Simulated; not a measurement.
# InGaSe: from a guess to a relaxed structure, part 2 of 2

Where does this trial cell of InGaSe go when cell and atoms are let free?

DFT PBE, scalar-relativistic, plane waves, PAW.

### 4 Changed: dr2_threshold 1.0e-11

File input.yaml:

```yaml
crystal:
  lattice:
    - [4.7652164939, 0.0, 0.0]
    - [-2.382608247, 4.1267985383, 0.0]
    - [0.0, 0.0, 3.9074095761]
  atoms:
    - { symbol: In, position: [0.3333333333, 0.6666666667, 0.5] }
    - { symbol: Ga, position: [0.6666666667, 0.3333333333, 0.5] }
    - { symbol: Se, position: [0.0, 0.0, 0.0] }
basis:
  ecutwfc: 420
kpoints:
  mp_grid: { grid: [12, 12, 10] }
hamiltonian:
  xc: pbe
scf:
  occupations: { method: gaussian, width: 0.1 }
  convergence: { dr2_threshold: 1.0e-11 }
output:
  forces: true
  eigenvalues: true
  stress: true
```

Started as:

```bash
> dft run input.yaml --threads 1 --pin off --max-ram 2560MiB --backend cpu --events-out ev --progress --plain --runs-dir out
```

What it wrote, shortened:

```text
Warning: RAYON_NUM_THREADS=1 ignored (pool sized by the plan → 1); use --threads N
[...]
Pseudopotentials: kind: paw
Pseudopotential: In, paw, valence charge 13, recommended cutoff 420 eV (normal), In.paw
Pseudopotential: Ga, paw, valence charge 13, recommended cutoff 420 eV (normal), Ga.paw
Pseudopotential: Se, paw, valence charge 16, recommended cutoff 420 eV (normal), Se.paw
Functional definition: PBE
[...]
Crystal: 3 atoms, lattice volume = 76.840 Å³
Basis set: ecut = 420 eV, 1519 PW (Γ), exchange–correlation on 64×64×54 points (8 copies of the dense FFT grid, shifted against one another)
Bands: 26, of which v1, the nominal top of the filled ones, is band 21 counted from 1 (20 counted from 0)
Symmetry: 12 space group operations
Space group: P-6m2 (ITA 187), of the structure as read, at distance tolerance 4.3e-5 Å
k-points: 114 of 1440 (time reversal used)
[...]
SCF iter   1: F=—  HF=-14849.895949 eV  |F-HF|=—  |Δ(HF+E_count)|=         —  Δρ=4.17e-3  dr2=3.37e-2  ethr=1.77e-3  ⟨swp⟩=5.9  Hψ=12519  notcnv=0
[...]
SCF iter  12: F=-14849.888023 eV  HF=-14849.888023 eV  |F-HF|=1.09e-11  |Δ(HF+E_count)|=  6.91e-11  Δρ=7.33e-8  dr2=4.38e-12  ethr=1.00e-12  ⟨swp⟩=7.0  Hψ=16769  notcnv=0
[...]
SCF converged after 12 iterations
Free energy (F): -14849.888023 eV
[...]
E sigma→0 (E₀):  -14849.886912 eV
Entropy (-TS):   -0.002221 eV (-0.740 meV/atom)
Fermi energy:    7.985261 eV
[...]
--- Forces (eV/Å), atoms counted from 1 ---
  atom   1  In    -0.00000000    -0.00000000     0.00000000
  atom   2  Ga     0.00000000     0.00000000     0.00000000
  atom   3  Se     0.00000000     0.00000000     0.00000000
[...]
--- Stress (GPa, compression-positive) ---
        0.005495      -0.000000      -0.000000
       -0.000000       0.005495       0.000000
       -0.000000       0.000000      -0.029564
  P = ⅓ Tr σ = -0.0062 GPa (-0.062 kbar)
--- Band table (eV; the first three rows and the last of 114) ---
[... band rows left out ...]
[...]
```

It took 16 s on 1 thread of Intel Xeon 6975P-C (Granite Rapids), shared host; peak memory 0.51 GiB.

```
    run     ending  energy change  pressure (GPa)  gap (eV)  force (eV/Å)  cycles     time
 step 3  converged              0             0.0      0.00          0.00       -  3.2 min
variant  converged   0.0 meV/atom             0.0      0.00          0.00      12     16 s
```

The changed convergence setting doesn't alter the result here (within 0.5 meV/atom).

### 5 Second relaxation, mesh chosen anew

File input.yaml:

```yaml
crystal:
  lattice:
    - [4.7652164939, 0.0, 0.0]
    - [-2.382608247, 4.1267985383, 0.0]
    - [0.0, 0.0, 3.9074095761]
  atoms:
    - { symbol: In, position: [0.3333333333, 0.6666666667, 0.5] }
    - { symbol: Ga, position: [0.6666666667, 0.3333333333, 0.5] }
    - { symbol: Se, position: [0.0, 0.0, 0.0] }
basis:
  ecutwfc: 420
kpoints:
  mp_grid: { grid: [12, 12, 12] }
hamiltonian:
  xc: pbe
scf:
  occupations: { method: gaussian, width: 0.1 }
output:
  forces: true
  stress: true
  eigenvalues: true
  write_density: true
  write_potential: true
  elf: true
  volumetric_format: npy
relax:
  adjacent_minimum: "off"
  f_tol: 0.01
  max_steps: 80
  cell: { stress_tol: 0.05 }
```

Started as:

```bash
> dft run input.yaml --threads 1 --pin off --max-ram 2560MiB --backend cpu --events-out ev --progress --plain --runs-dir out
```

What it wrote, shortened:

```text
Warning: RAYON_NUM_THREADS=1 ignored (pool sized by the plan → 1); use --threads N
[...]
[... 5 set-up lines as earlier in the session ...]
[...]
Crystal: 3 atoms, lattice volume = 76.840 Å³
Basis set: ecut = 420 eV, 1519 PW (Γ), exchange–correlation on 64×64×54 points (8 copies of the dense FFT grid, shifted against one another)
Bands: 26, of which v1, the nominal top of the filled ones, is band 21 counted from 1 (20 counted from 0)
[... 2 set-up lines as earlier in the session ...]
k-points: 133 of 1728 (time reversal used)
[...]
--- Stress (GPa, compression-positive) ---
        0.001758       0.000000       0.000000
        0.000000       0.001758       0.000000
        0.000000       0.000000      -0.019821
  P = ⅓ Tr σ = -0.0054 GPa (-0.054 kbar)
--- Band table (eV; the first three rows and the last of 133) ---
[... band rows left out ...]
[...]
--- Relaxed structure (2 steps of the walk, 2 accepted, 1 SCFs on fresh bases) ---
  F+E_penalty+E_count = -14849.88813382 eV   max|allowed force component| = 7.170e-17 eV/Å   (the final SCF, on the basis selected at the relaxed cell)
  cell:  # Å, volume = 76.7575 Å³
    - [4.765282760081073, 2.8867932080764023e-11, 9.533692968457962e-20]
    - [-2.382641380065537, 4.126855926431801, -4.7668464842789985e-20]
    - [7.817492289806974e-20, 0.0, 3.903130416156496]
  atoms:
    - { symbol: In, position: [0.3333333333333332, 0.6666666666666666, 0.49999999999999994] }
    - { symbol: Ga, position: [0.6666666666666665, 0.3333333333333333, 0.49999999999999994] }
    - { symbol: Se, position: [-3.032344860894058e-34, 1.6593373410349878e-34, -6.298061251492977e-35] }
```

It took 51 s on 1 thread of Intel Xeon 6975P-C (Granite Rapids), shared host; peak memory 0.57 GiB.

The steps of the relaxation:

| step | E - E(step 1) (eV/cell) | largest force component (eV/Å) | pressure (GPa) | volume (Å³) |
| --- | --- | --- | --- | --- |
| 1 | 0.0000 | 0.0000 | -0.04 | 76.84 |
| 2 | 0.0000 | 0.0000 | -0.01 | 76.76 |
| 3 | 0.0000 | 0.0000 | -0.01 | 76.76 |

Step 1 is the start. Step 3 repeats the geometry before it on a plane-wave basis chosen anew for that cell, so its energy need not be comparable with the rows above.

|  | before | after | change |
| --- | --- | --- | --- |
| a (Å) | 4.765 | 4.765 | 0.0 % |
| b (Å) | 4.765 | 4.765 | 0.0 % |
| c (Å) | 3.907 | 3.903 | -0.1 % |
| volume (Å³/atom) | 25.61 | 25.59 | -0.1 % |
| shortest distance (Å) | 2.751 | 2.751 | 0.0 % |
| space group (0.01 Å) | P-6m2 | P-6m2 | same |

The run keeps the 12 symmetry operations of the start, so it could not have lowered the symmetry.

Density in a lattice plane of the grid's cell (edges 4.77 and 4.77 Å, at 0.500 of the third edge), which holds In and Ga.

Ten even steps from '0' (0.05 e/Å³) to '9' (44.56 e/Å³):
```
000000000000000000000000
000000000000000000000000
000000000000000000000000
000000000000000000000000
000000001110000000000000
000000112210000000000000
000000122210000000000000
000000121100000000000000
000000110000000000000000
000000000000000000000000
000000000000000001100000
000000000000000144200000
000000000000001597200000
000000000000003784100000
000000000000002320000000
000000000000000000000000
000000000000000000000000
000000000000000000000000
000000000000000000000000
000000000000000000000000
```
Columns run along the first of these edges and rows up along the second, over one cell in 24 and 20 even steps from the bottom left corner. Atoms in the plane (fractional): In at (0.33, 0.67), Ga at (0.67, 0.33).

ELF in the same plane.

Ten even steps from ' ' (0.00) to '@' (0.42):
```
..........::==++****************++--::..........
........::==++++************++++++--::..........
....::--==++++******++******++++==--::..........
..::--==++++**++==::::--++##**++==--::..........
::--++++**##++..      ..++##**++++--::::::..::::
==++++++**++..        ::++**++++++====--------==
##**++****::        ..==******####**************
%%******++..      ..--******%%%%%%##########%%%%
@@******++--....::==******%%@@%%############%%@@
@@********++++++********@@@@%%%%##******####%%@@
@@**++**************##@@@@%%##++--::::==**%%%%@@
%%**++++++++++++**##@@@@%%##++::::....--**##%%@@
##**++++++++++++**%%%%%%##++::::%%--..==####%%%%
====--------====**######**--  ::++..::++####%%**
::::::::::::::--++######**--..  ..--++######++--
............::--++######**==----++**####**++--::
............::--++##########**########**==::....
............::--++##%%%%%%%%%%%%%%##**==::......
............::--++%%@@@@@@@@@@@@%%**==::........
............::==**%%%%@@@@@@%%##**==::..........
```
Columns run along the first of these edges and rows up along the second, over one cell in 24 and 20 even steps from the bottom left corner. Atoms in the plane (fractional): In at (0.33, 0.67), Ga at (0.67, 0.33).

Both are smooth fields of the valence electrons: close to the nuclei they are not physical.

Maxima of ELF outside the ion cores: 0.81 in the shell around Se, 0.9 Å from Se.

### 6 Variant: scf.algorithm direct_min, mixing.algorithm msr1, mixing.beta 0.9, mixing.ndim 2

File input.yaml:

```yaml
crystal:
  lattice:
    - [4.7652827601, 0.0, 0.0]
    - [-2.3826413801, 4.1268559264, 0.0]
    - [0.0, 0.0, 3.9031304162]
  atoms:
    - { symbol: In, position: [0.3333333333, 0.6666666667, 0.5] }
    - { symbol: Ga, position: [0.6666666667, 0.3333333333, 0.5] }
    - { symbol: Se, position: [0.0, 0.0, 0.0] }
basis:
  ecutwfc: 420
kpoints:
  mp_grid: { grid: [12, 12, 12] }
hamiltonian:
  xc: pbe
scf:
  occupations: { method: gaussian, width: 0.1 }
  algorithm: direct_min
  mixing: { algorithm: msr1, beta: 0.9, ndim: 2 }
output:
  forces: true
  eigenvalues: true
  stress: true
```

Started as:

```bash
> dft run input.yaml --threads 1 --pin off --max-ram 2560MiB --backend cpu --events-out ev --progress --plain --runs-dir out
```

What it wrote, shortened:

```text
Warning: RAYON_NUM_THREADS=1 ignored (pool sized by the plan → 1); use --threads N
[...]
[... 5 set-up lines as earlier in the session ...]
[...]
Crystal: 3 atoms, lattice volume = 76.758 Å³
Basis set: ecut = 420 eV, 1519 PW (Γ), exchange–correlation on 64×64×54 points (8 copies of the dense FFT grid, shifted against one another)
Bands: 26, of which v1, the nominal top of the filled ones, is band 21 counted from 1 (20 counted from 0)
[... 1 set-up line as earlier in the session ...]
Space group: P-6m2 (ITA 187), of the structure as read, at distance tolerance 4.2e-5 Å
k-points: 133 of 1728 (time reversal used)
[...]
SCF converged after 5 iterations
Stability not checked: this state was not tested for a lower state beside it, because a direct minimisation reached the state, and no test of it is asked (direct_minimisation; see scf.lower_state_search)
Free energy (F): -14849.888134 eV
[...]
E sigma→0 (E₀):  -14849.886602 eV
Entropy (-TS):   -0.003063 eV (-1.021 meV/atom)
Fermi energy:    8.003386 eV
[...]
--- Forces (eV/Å), atoms counted from 1 ---
  atom   1  In    -0.00000000    -0.00000000     0.00000000
  atom   2  Ga     0.00000000     0.00000000     0.00000000
  atom   3  Se     0.00000000     0.00000000     0.00000000
[...]
--- Stress (GPa, compression-positive) ---
        0.001757       0.000000      -0.000000
        0.000000       0.001757      -0.000000
       -0.000000      -0.000000      -0.019880
  P = ⅓ Tr σ = -0.0055 GPa (-0.055 kbar)
--- Band table (eV; the first three rows and the last of 133) ---
[... band rows left out ...]
[...]
```

Run time: 28 s. Hardware: 1 thread of Intel Xeon 6975P-C (Granite Rapids), shared host; peak memory 0.79 GiB.

```
    run     ending  energy change  pressure (GPa)  gap (eV)  force (eV/Å)  cycles  time
 step 5  converged              0             0.0      0.00          0.00       -  51 s
variant  converged   0.0 meV/atom             0.0      0.00          0.00       5  28 s
```

The changed solver and mixing doesn't alter the result here (within 0.5 meV/atom).

### 7 Outcome

This closing draws on all 2 parts. Changes of volume or cell count from the first structure of part 1.

| quantity | value |
| --- | --- |
| symmetry at the end (tolerance 0.05 Å) | space group P-6m2 (No. 187) |
| conventional cell | a = 4.765 Å, b = 4.765 Å, c = 3.903 Å, α = 90.00°, β = 90.00°, γ = 120.00° |
| volume | 25.59 Å³/atom |
| energy over the elements | +0.02 eV/atom |
| gap on the mesh | none (metal) |

What this shows: The space group P-6m2 (No. 187) is kept, and the volume per atom shrinks by 14.2 % from the first guess. The formation energy of this structure is too near zero to say whether it is bound against the elements. No finished test with a distortion of lower symmetry is shown, so the end may be a saddle point. Spin polarisation is off in the runs that give these values; a magnetic solution could lie lower.
